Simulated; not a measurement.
**SnSe: biaxial against axial strain**

Aim: for SnSe, strain the cell in the xy plane and along z independently.

Method: DFT LDA, scalar-relativistic, plane waves, PAW.

**1. The system as given**

The structure is tetragonal, space group P4/nmm (No. 129). Conventional cell: a = 4.285 Å, b = 4.285 Å, c = 10.991 Å, α = 90.00°, β = 90.00°, γ = 90.00°. Sn (site symmetry 4mm) is surrounded by 5 Se at 2.68 to 3.03 Å. Around Se (site symmetry 4mm) lie 5 Sn at 2.68 to 3.03 Å.

Coordinates:

```cif
data_structure
_symmetry_space_group_name_H-M 'P 1'
_symmetry_Int_Tables_number 1
_cell_length_a 4.2853
_cell_length_b 4.2853
_cell_length_c 10.9907
_cell_angle_alpha 90.000
_cell_angle_beta 90.000
_cell_angle_gamma 90.000
_cell_volume 201.83
loop_
_atom_site_label
_atom_site_type_symbol
_atom_site_fract_x
_atom_site_fract_y
_atom_site_fract_z
_atom_site_occupancy
Sn1 Sn 0.50000 0.00000 0.37223 1
Sn2 Sn 0.00000 0.50000 0.62777 1
Se1 Se 0.50000 0.00000 0.61604 1
Se2 Se 0.00000 0.50000 0.38396 1
```

It goes back to an entry of the Materials Project, which need not be the stable form.

The cell is taken as given, not relaxed at this level.

**2. The reference cell**

The reference gives a free energy of -22526.7327 eV, pressure -1.41 GPa, largest force 0.244 eV/Å and gap on the mesh 1.47 eV. It was computed beforehand with the settings of the runs below.

**3. Setting up biaxial against axial strain**

The cell is strained by p along both x and y and by q along z, with fractional coordinates fixed.

**4. At p = -0.030, q = -0.030**

File input.yaml:

```yaml
crystal:
  lattice:
    - [4.1567675965, 0.0, 0.0]
    - [0.0, 4.1567675965, 0.0]
    - [0.0, 0.0, 10.6609713661]
  atoms:
    - { symbol: Sn, position: [0.5, 0.0, 0.37222911] }
    - { symbol: Sn, position: [0.0, 0.5, 0.62777089] }
    - { symbol: Se, position: [0.5, 0.0, 0.61603949] }
    - { symbol: Se, position: [0.0, 0.5, 0.38396051] }
basis:
  ecutwfc: 420
kpoints:
  mp_grid: { grid: [6, 6, 4] }
hamiltonian:
  xc: lda
scf:
  occupations: { method: gaussian, width: 0.05 }
output:
  forces: true
  stress: true
  eigenvalues: true
```

Started as:

```bash
$ dft run input.yaml --threads 1 --pin off --max-ram 2560MiB --backend cpu --events-out ev --progress --plain --runs-dir out
```

Output, shortened:

```text
Warning: RAYON_NUM_THREADS=1 ignored (pool sized by the plan → 1); use --threads N
[...]
Pseudopotentials: kind: paw
Pseudopotential: Sn, paw, valence charge 14, recommended cutoff 420 eV (normal), Sn.paw
Pseudopotential: Se, paw, valence charge 16, recommended cutoff 420 eV (normal), Se.paw
Functional definition: SPW92
[...]
Crystal: 4 atoms, lattice volume = 184.208 Å³
Basis set: ecut = 420 eV, 3579 PW (Γ)
Bands: 36, of which v1, the nominal top of the filled ones, is band 30 counted from 1 (29 counted from 0)
Symmetry: 16 space group operations
Space group: P4/nmm (ITA 129), of the structure as read, at distance tolerance 5.7e-5 Å
k-points: 30 of 144
[...]
SCF iter   7: F=-22526.750129 eV  HF=-22526.750129 eV  |F-HF|=6.14e-9  |Δ(HF+E_count)|=   1.38e-8  Δρ=2.66e-6  dr2=1.19e-8  ethr=1.67e-10  ⟨swp⟩=9.2  Hψ=4854  notcnv=0
[...]
SCF converged after 7 iterations
Free energy (F): -22526.750129 eV
[...]
E sigma→0 (E₀):  -22526.750129 eV
Fermi energy:    3.726246 eV
[...]
--- Forces (eV/Å), atoms counted from 1 ---
  atom   1  Sn     0.00000000     0.00000000    -0.43051432
  atom   2  Sn     0.00000000     0.00000000     0.43051432
  atom   3  Se    -0.00000000     0.00000000     0.51113819
  atom   4  Se    -0.00000000     0.00000000    -0.51113819
[...]
--- Stress (GPa, compression-positive) ---
        0.907492       0.000000       0.000000
        0.000000       0.907492       0.000000
        0.000000       0.000000       2.116225
  P = ⅓ Tr σ = 1.3104 GPa (13.104 kbar)
--- Band table (eV; the first three rows and the last of 30) ---
[...]
```

Wall time 13 s (1 thread of AMD EPYC (Zen 3), shared host); peak memory 0.48 GiB.

**5. At p = -0.030, q = 0.000**

Changes to input.yaml since step 4:

```diff
@@ -4,3 +4,3 @@
     - [0.0, 4.1567675965, 0.0]
-    - [0.0, 0.0, 10.6609713661]
+    - [0.0, 0.0, 10.99069213]
   atoms:
```

Started as:

```bash
$ dft run input.yaml --threads 1 --pin off --max-ram 2560MiB --backend cpu --events-out ev --progress --plain --runs-dir out
```

Output, shortened:

```text
[...]
SCF converged after 7 iterations
Free energy (F): -22526.784341 eV
[...]
E sigma→0 (E₀):  -22526.784341 eV
Fermi energy:    3.450297 eV
[...]
--- Forces (eV/Å), atoms counted from 1 ---
  atom   1  Sn     0.00000000     0.00000000     0.06956584
  atom   2  Sn     0.00000000     0.00000000    -0.06956584
  atom   3  Se     0.00000000     0.00000000     0.04820987
  atom   4  Se     0.00000000     0.00000000    -0.04820987
[...]
--- Stress (GPa, compression-positive) ---
        0.571553       0.000000       0.000000
        0.000000       0.571553       0.000000
        0.000000       0.000000      -0.063900
  P = ⅓ Tr σ = 0.3597 GPa (3.597 kbar)
--- Band table (eV; the first three rows and the last of 30) ---
[...]
```

It took 18 s on 1 thread of AMD EPYC (Zen 3), shared host; peak memory 0.49 GiB.

**6. At p = -0.030, q = 0.030**

Changes to input.yaml since step 5:

```diff
@@ -4,3 +4,3 @@
     - [0.0, 4.1567675965, 0.0]
-    - [0.0, 0.0, 10.99069213]
+    - [0.0, 0.0, 11.3204128939]
   atoms:
```

Started as:

```bash
$ dft run input.yaml --threads 1 --pin off --max-ram 2560MiB --backend cpu --events-out ev --progress --plain --runs-dir out
```

Output, shortened:

```text
[...]
SCF converged after 7 iterations
Free energy (F): -22526.753609 eV
[...]
E sigma→0 (E₀):  -22526.753609 eV
Fermi energy:    3.197554 eV
[...]
--- Forces (eV/Å), atoms counted from 1 ---
  atom   1  Sn     0.00000000     0.00000000     0.41869793
  atom   2  Sn     0.00000000     0.00000000    -0.41869793
  atom   3  Se     0.00000000     0.00000000    -0.26601301
  atom   4  Se     0.00000000     0.00000000     0.26601301
[...]
--- Stress (GPa, compression-positive) ---
        0.240310       0.000000       0.000000
        0.000000       0.240310       0.000000
        0.000000       0.000000      -1.566414
  P = ⅓ Tr σ = -0.3619 GPa (-3.619 kbar)
--- Band table (eV; the first three rows and the last of 30) ---
[...]
```

It took 13 s on 1 thread of AMD EPYC (Zen 3), shared host; peak memory 0.5 GiB.

**7. p = 0.000, q = -0.030**

Changes to input.yaml since step 6:

```diff
@@ -2,5 +2,5 @@
   lattice:
-    - [4.1567675965, 0.0, 0.0]
-    - [0.0, 4.1567675965, 0.0]
-    - [0.0, 0.0, 11.3204128939]
+    - [4.2853274191, 0.0, 0.0]
+    - [0.0, 4.2853274191, 0.0]
+    - [0.0, 0.0, 10.6609713661]
   atoms:
```

Started as:

```bash
$ dft run input.yaml --threads 1 --pin off --max-ram 2560MiB --backend cpu --events-out ev --progress --plain --runs-dir out
```

Output, shortened:

```text
Warning: RAYON_NUM_THREADS=1 ignored (pool sized by the plan → 1); use --threads N
[...]
[... 4 set-up lines as earlier in the session ...]
[...]
Crystal: 4 atoms, lattice volume = 195.778 Å³
Basis set: ecut = 420 eV, 3771 PW (Γ)
[...]
--- Forces (eV/Å), atoms counted from 1 ---
  atom   1  Sn     0.00000000     0.00000000    -0.25633164
  atom   2  Sn     0.00000000     0.00000000     0.25633164
  atom   3  Se    -0.00000000     0.00000000     0.42652736
  atom   4  Se    -0.00000000     0.00000000    -0.42652736
[...]
--- Stress (GPa, compression-positive) ---
       -1.571823       0.000000       0.000000
        0.000000      -1.571823       0.000000
        0.000000       0.000000       1.431678
  P = ⅓ Tr σ = -0.5707 GPa (-5.707 kbar)
--- Band table (eV; the first three rows and the last of 30) ---
[...]
```

Run time: 13 s. Hardware: 1 thread of AMD EPYC (Zen 3), shared host; peak memory 0.49 GiB.

**8. At p = 0.000, q = 0.030**

Changes to input.yaml since step 7:

```diff
@@ -4,3 +4,3 @@
     - [0.0, 4.2853274191, 0.0]
-    - [0.0, 0.0, 10.6609713661]
+    - [0.0, 0.0, 11.3204128939]
   atoms:
```

Started as:

```bash
$ dft run input.yaml --threads 1 --pin off --max-ram 2560MiB --backend cpu --events-out ev --progress --plain --runs-dir out
```

Output, shortened:

```text
[...]
SCF converged after 7 iterations
Free energy (F): -22526.679914 eV
[...]
E sigma→0 (E₀):  -22526.679914 eV
Fermi energy:    2.689083 eV
[...]
--- Forces (eV/Å), atoms counted from 1 ---
  atom   1  Sn     0.00000000     0.00000000     0.59989624
  atom   2  Sn     0.00000000     0.00000000    -0.59989624
  atom   3  Se    -0.00000000     0.00000000    -0.36082464
  atom   4  Se    -0.00000000     0.00000000     0.36082464
[...]
--- Stress (GPa, compression-positive) ---
       -2.005524       0.000000       0.000000
        0.000000      -2.005524       0.000000
        0.000000       0.000000      -2.069650
  P = ⅓ Tr σ = -2.0269 GPa (-20.269 kbar)
--- Band table (eV; the first three rows and the last of 30) ---
[...]
```

Run time: 14 s. Hardware: 1 thread of AMD EPYC (Zen 3), shared host; peak memory 0.51 GiB.

**9. p = 0.030, q = -0.030**

Changes to input.yaml since step 8:

```diff
@@ -2,5 +2,5 @@
   lattice:
-    - [4.2853274191, 0.0, 0.0]
-    - [0.0, 4.2853274191, 0.0]
-    - [0.0, 0.0, 11.3204128939]
+    - [4.4138872417, 0.0, 0.0]
+    - [0.0, 4.4138872417, 0.0]
+    - [0.0, 0.0, 10.6609713661]
   atoms:
```

Started as:

```bash
$ dft run input.yaml --threads 1 --pin off --max-ram 2560MiB --backend cpu --events-out ev --progress --plain --runs-dir out
```

Output, shortened:

```text
[...]
SCF converged after 7 iterations
Free energy (F): -22526.537518 eV
[...]
E sigma→0 (E₀):  -22526.537518 eV
Fermi energy:    2.478813 eV
[...]
--- Forces (eV/Å), atoms counted from 1 ---
  atom   1  Sn     0.00000000     0.00000000    -0.09246004
  atom   2  Sn     0.00000000     0.00000000     0.09246004
  atom   3  Se     0.00000000     0.00000000     0.34194107
  atom   4  Se     0.00000000     0.00000000    -0.34194107
[...]
--- Stress (GPa, compression-positive) ---
       -3.196647       0.000000       0.000000
        0.000000      -3.196647       0.000000
        0.000000       0.000000       0.843694
  P = ⅓ Tr σ = -1.8499 GPa (-18.499 kbar)
--- Band table (eV; the first three rows and the last of 30) ---
[...]
```

It took 17 s on 1 thread of AMD EPYC (Zen 3), shared host; peak memory 0.51 GiB.

**10. Point p = 0.030, q = 0.000**

Changes to input.yaml since step 9:

```diff
@@ -4,3 +4,3 @@
     - [0.0, 4.4138872417, 0.0]
-    - [0.0, 0.0, 10.6609713661]
+    - [0.0, 0.0, 10.99069213]
   atoms:
```

Started as:

```bash
$ dft run input.yaml --threads 1 --pin off --max-ram 2560MiB --backend cpu --events-out ev --progress --plain --runs-dir out
```

Output, shortened:

```text
Warning: RAYON_NUM_THREADS=1 ignored (pool sized by the plan → 1); use --threads N
[...]
[... 4 set-up lines as earlier in the session ...]
[...]
Crystal: 4 atoms, lattice volume = 214.125 Å³
Basis set: ecut = 420 eV, 4237 PW (Γ)
[...]
--- Forces (eV/Å), atoms counted from 1 ---
  atom   1  Sn     0.00000000     0.00000000     0.40061004
  atom   2  Sn     0.00000000     0.00000000    -0.40061004
  atom   3  Se    -0.00000000     0.00000000    -0.12652076
  atom   4  Se    -0.00000000     0.00000000     0.12652076
[...]
--- Stress (GPa, compression-positive) ---
       -3.354328       0.000000       0.000000
        0.000000      -3.354328       0.000000
        0.000000       0.000000      -1.085797
  P = ⅓ Tr σ = -2.5982 GPa (-25.982 kbar)
--- Band table (eV; the first three rows and the last of 30) ---
[...]
```

It took 13 s on 1 thread of AMD EPYC (Zen 3), shared host; peak memory 0.52 GiB.

**11. p = 0.030, q = 0.030**

Changes to input.yaml since step 10:

```diff
@@ -4,3 +4,3 @@
     - [0.0, 4.4138872417, 0.0]
-    - [0.0, 0.0, 10.99069213]
+    - [0.0, 0.0, 11.3204128939]
   atoms:
@@ -22 +22,5 @@
   eigenvalues: true
+  write_density: true
+  write_potential: true
+  elf: true
+  volumetric_format: npy
```

Started as:

```bash
$ dft run input.yaml --threads 1 --pin off --max-ram 2560MiB --backend cpu --events-out ev --progress --plain --runs-dir out
```

Output, shortened:

```text
[...]
SCF converged after 7 iterations
Free energy (F): -22526.458077 eV
[...]
E sigma→0 (E₀):  -22526.458077 eV
Fermi energy:    2.152494 eV
[...]
--- Forces (eV/Å), atoms counted from 1 ---
  atom   1  Sn     0.00000000     0.00000000     0.75413213
  atom   2  Sn     0.00000000     0.00000000    -0.75413213
  atom   3  Se     0.00000000     0.00000000    -0.44962048
  atom   4  Se     0.00000000     0.00000000     0.44962048
[...]
--- Stress (GPa, compression-positive) ---
       -3.494266       0.000000       0.000000
        0.000000      -3.494266       0.000000
        0.000000       0.000000      -2.444488
  P = ⅓ Tr σ = -3.1443 GPa (-31.443 kbar)
--- Band table (eV; the first three rows and the last of 30) ---
[...]
```

Wall time 21 s (1 thread of AMD EPYC (Zen 3), shared host); peak memory 0.52 GiB.

Density in a lattice plane of the grid's cell (edges 4.41 and 11.32 Å, at 0.000 of the third edge), which holds Sn and Se.

Ten even steps from '0' (0.00 e/Å³) to '9' (29.59 e/Å³):
```
0000000000
0000000000
0000000000
0000000000
0000000000
0000000000
0000141000
0000292000
0000000000
0000000000
0000000000
0000131000
0000131000
0000000000
0000000000
0000000000
0000000000
0000000000
0000000000
0000000000
```
Columns run along the first of these edges and rows up along the second, over one cell in 10 and 20 even steps from the bottom left corner. Atoms in the plane (fractional): Sn at (0.50, 0.37), Se at (0.50, 0.62).

ELF in the same plane.

Ten even steps from ' ' (0.00) to '@' (0.82):
```
                    
                    
                    
      ..::--::..    
    ..==##%%##==..  
  ..==%%@@@@@@%%==..
  ::##@@%%++%%@@##::
  ::##@@**::**@@##::
  ..++%%@@@@@@%%++..
    ..==**##**==..  
    ..::------::..  
  ..::==..  ..==::..
  ..--==..  ..==--..
    ==++++==++++==  
    ::##%%%%%%##::  
      ==%%%%%%==    
      ..--==--..    
                    
                    
                    
```
Columns run along the first of these edges and rows up along the second, over one cell in 10 and 20 even steps from the bottom left corner. Atoms in the plane (fractional): Sn at (0.50, 0.37), Se at (0.50, 0.62).

Both are smooth fields of the valence electrons: close to the nuclei they are not physical.

Maxima of ELF outside the ion cores: 0.83 in the shell around Se, 0.8 Å from Se; 0.78 beside Sn, off the lines to its neighbours, 1.6 Å from Sn.

**12. Point p = -0.030, q = -0.015**

Changes to input.yaml since step 11:

```diff
@@ -2,5 +2,5 @@
   lattice:
-    - [4.4138872417, 0.0, 0.0]
-    - [0.0, 4.4138872417, 0.0]
-    - [0.0, 0.0, 11.3204128939]
+    - [4.1567675965, 0.0, 0.0]
+    - [0.0, 4.1567675965, 0.0]
+    - [0.0, 0.0, 10.825831748]
   atoms:
@@ -22,5 +22 @@
   eigenvalues: true
-  write_density: true
-  write_potential: true
-  elf: true
-  volumetric_format: npy
```

Started as:

```bash
$ dft run input.yaml --threads 1 --pin off --max-ram 2560MiB --backend cpu --events-out ev --progress --plain --runs-dir out
```

Output, shortened:

```text
[...]
SCF converged after 7 iterations
Free energy (F): -22526.776900 eV
[...]
E sigma→0 (E₀):  -22526.776900 eV
Fermi energy:    3.585383 eV
[...]
--- Forces (eV/Å), atoms counted from 1 ---
  atom   1  Sn     0.00000000     0.00000000    -0.15927672
  atom   2  Sn     0.00000000     0.00000000     0.15927672
  atom   3  Se     0.00000000     0.00000000     0.25848209
  atom   4  Se     0.00000000     0.00000000    -0.25848209
[...]
--- Stress (GPa, compression-positive) ---
        0.738576       0.000000       0.000000
        0.000000       0.738576       0.000000
        0.000000       0.000000       0.930360
  P = ⅓ Tr σ = 0.8025 GPa (8.025 kbar)
--- Band table (eV; the first three rows and the last of 30) ---
[...]
```

It took 14 s on 1 thread of AMD EPYC (Zen 3), shared host; peak memory 0.49 GiB.

**13. Point p = -0.030, q = 0.015**

Changes to input.yaml since step 12:

```diff
@@ -4,3 +4,3 @@
     - [0.0, 4.1567675965, 0.0]
-    - [0.0, 0.0, 10.825831748]
+    - [0.0, 0.0, 11.1555525119]
   atoms:
```

Started as:

```bash
$ dft run input.yaml --threads 1 --pin off --max-ram 2560MiB --backend cpu --events-out ev --progress --plain --runs-dir out
```

Output, shortened:

```text
[...]
SCF converged after 7 iterations
Free energy (F): -22526.775644 eV
[...]
E sigma→0 (E₀):  -22526.775644 eV
Fermi energy:    3.321036 eV
[...]
--- Forces (eV/Å), atoms counted from 1 ---
  atom   1  Sn     0.00000000     0.00000000     0.26078630
  atom   2  Sn     0.00000000     0.00000000    -0.26078630
  atom   3  Se     0.00000000     0.00000000    -0.12497787
  atom   4  Se     0.00000000     0.00000000     0.12497787
[...]
--- Stress (GPa, compression-positive) ---
        0.405563       0.000000       0.000000
        0.000000       0.405563       0.000000
        0.000000       0.000000      -0.889331
  P = ⅓ Tr σ = -0.0261 GPa (-0.261 kbar)
--- Band table (eV; the first three rows and the last of 30) ---
[...]
```

Wall time 15 s (1 thread of AMD EPYC (Zen 3), shared host); peak memory 0.5 GiB.

**14. Point p = -0.015, q = -0.030**

Changes to input.yaml since step 13:

```diff
@@ -2,5 +2,5 @@
   lattice:
-    - [4.1567675965, 0.0, 0.0]
-    - [0.0, 4.1567675965, 0.0]
-    - [0.0, 0.0, 11.1555525119]
+    - [4.2210475078, 0.0, 0.0]
+    - [0.0, 4.2210475078, 0.0]
+    - [0.0, 0.0, 10.6609713661]
   atoms:
```

Started as:

```bash
$ dft run input.yaml --threads 1 --pin off --max-ram 2560MiB --backend cpu --events-out ev --progress --plain --runs-dir out
```

Output, shortened:

```text
[...]
SCF converged after 7 iterations
Free energy (F): -22526.757390 eV
[...]
E sigma→0 (E₀):  -22526.757390 eV
Fermi energy:    3.412761 eV
[...]
--- Forces (eV/Å), atoms counted from 1 ---
  atom   1  Sn    -0.00000000     0.00000000    -0.34123739
  atom   2  Sn     0.00000000     0.00000000     0.34123739
  atom   3  Se    -0.00000000     0.00000000     0.46834823
  atom   4  Se     0.00000000     0.00000000    -0.46834823
[...]
--- Stress (GPa, compression-positive) ---
       -0.455246      -0.000000      -0.000000
       -0.000000      -0.455246      -0.000000
       -0.000000      -0.000000       1.757911
  P = ⅓ Tr σ = 0.2825 GPa (2.825 kbar)
--- Band table (eV; the first three rows and the last of 30) ---
[...]
```

Wall time 13 s (1 thread of AMD EPYC (Zen 3), shared host); peak memory 0.49 GiB.

**15. Point p = -0.015, q = 0.000**

Changes to input.yaml since step 14:

```diff
@@ -4,3 +4,3 @@
     - [0.0, 4.2210475078, 0.0]
-    - [0.0, 0.0, 10.6609713661]
+    - [0.0, 0.0, 10.99069213]
   atoms:
```

Started as:

```bash
$ dft run input.yaml --threads 1 --pin off --max-ram 2560MiB --backend cpu --events-out ev --progress --plain --runs-dir out
```

Output, shortened:

```text
[...]
SCF converged after 7 iterations
Free energy (F): -22526.780670 eV
[...]
E sigma→0 (E₀):  -22526.780670 eV
Fermi energy:    3.186787 eV
[...]
--- Forces (eV/Å), atoms counted from 1 ---
  atom   1  Sn     0.00000000     0.00000000     0.16034982
  atom   2  Sn     0.00000000     0.00000000    -0.16034982
  atom   3  Se     0.00000000     0.00000000     0.00256518
  atom   4  Se     0.00000000     0.00000000    -0.00256518
[...]
--- Stress (GPa, compression-positive) ---
       -0.726592       0.000000       0.000000
        0.000000      -0.726592       0.000000
        0.000000       0.000000      -0.365764
  P = ⅓ Tr σ = -0.6063 GPa (-6.063 kbar)
--- Band table (eV; the first three rows and the last of 30) ---
[...]
```

It took 14 s on 1 thread of AMD EPYC (Zen 3), shared host; peak memory 0.5 GiB.

**16. Point p = -0.015, q = 0.030**

Changes to input.yaml since step 15:

```diff
@@ -4,3 +4,3 @@
     - [0.0, 4.2210475078, 0.0]
-    - [0.0, 0.0, 10.99069213]
+    - [0.0, 0.0, 11.3204128939]
   atoms:
```

Started as:

```bash
$ dft run input.yaml --threads 1 --pin off --max-ram 2560MiB --backend cpu --events-out ev --progress --plain --runs-dir out
```

Output, shortened:

```text
Warning: RAYON_NUM_THREADS=1 ignored (pool sized by the plan → 1); use --threads N
[...]
[... 4 set-up lines as earlier in the session ...]
[...]
Crystal: 4 atoms, lattice volume = 201.699 Å³
Basis set: ecut = 420 eV, 3889 PW (Γ)
[...]
--- Forces (eV/Å), atoms counted from 1 ---
  atom   1  Sn    -0.00000000     0.00000000     0.51387255
  atom   2  Sn     0.00000000     0.00000000    -0.51387255
  atom   3  Se     0.00000000     0.00000000    -0.31412934
  atom   4  Se    -0.00000000     0.00000000     0.31412934
[...]
--- Stress (GPa, compression-positive) ---
       -0.991566      -0.000000      -0.000000
       -0.000000      -0.991566      -0.000000
       -0.000000      -0.000000      -1.838088
  P = ⅓ Tr σ = -1.2737 GPa (-12.737 kbar)
--- Band table (eV; the first three rows and the last of 30) ---
[...]
```

Wall time 13 s (1 thread of AMD EPYC (Zen 3), shared host); peak memory 0.51 GiB.

**17. At p = 0.000, q = -0.015**

Changes to input.yaml since step 16:

```diff
@@ -2,5 +2,5 @@
   lattice:
-    - [4.2210475078, 0.0, 0.0]
-    - [0.0, 4.2210475078, 0.0]
-    - [0.0, 0.0, 11.3204128939]
+    - [4.2853274191, 0.0, 0.0]
+    - [0.0, 4.2853274191, 0.0]
+    - [0.0, 0.0, 10.825831748]
   atoms:
```

Started as:

```bash
$ dft run input.yaml --threads 1 --pin off --max-ram 2560MiB --backend cpu --events-out ev --progress --plain --runs-dir out
```

Output, shortened:

```text
[...]
SCF converged after 7 iterations
Free energy (F): -22526.735950 eV
[...]
E sigma→0 (E₀):  -22526.735950 eV
Fermi energy:    2.996470 eV
[...]
--- Forces (eV/Å), atoms counted from 1 ---
  atom   1  Sn     0.00000000     0.00000000     0.01440241
  atom   2  Sn     0.00000000     0.00000000    -0.01440241
  atom   3  Se     0.00000000     0.00000000     0.17158856
  atom   4  Se     0.00000000     0.00000000    -0.17158856
[...]
--- Stress (GPa, compression-positive) ---
       -1.684559       0.000000       0.000000
        0.000000      -1.684559       0.000000
        0.000000       0.000000       0.312379
  P = ⅓ Tr σ = -1.0189 GPa (-10.189 kbar)
--- Band table (eV; the first three rows and the last of 30) ---
[...]
```

It took 11 s on 1 thread of AMD EPYC (Zen 3), shared host; peak memory 0.5 GiB.

[end of part 1 of 2]
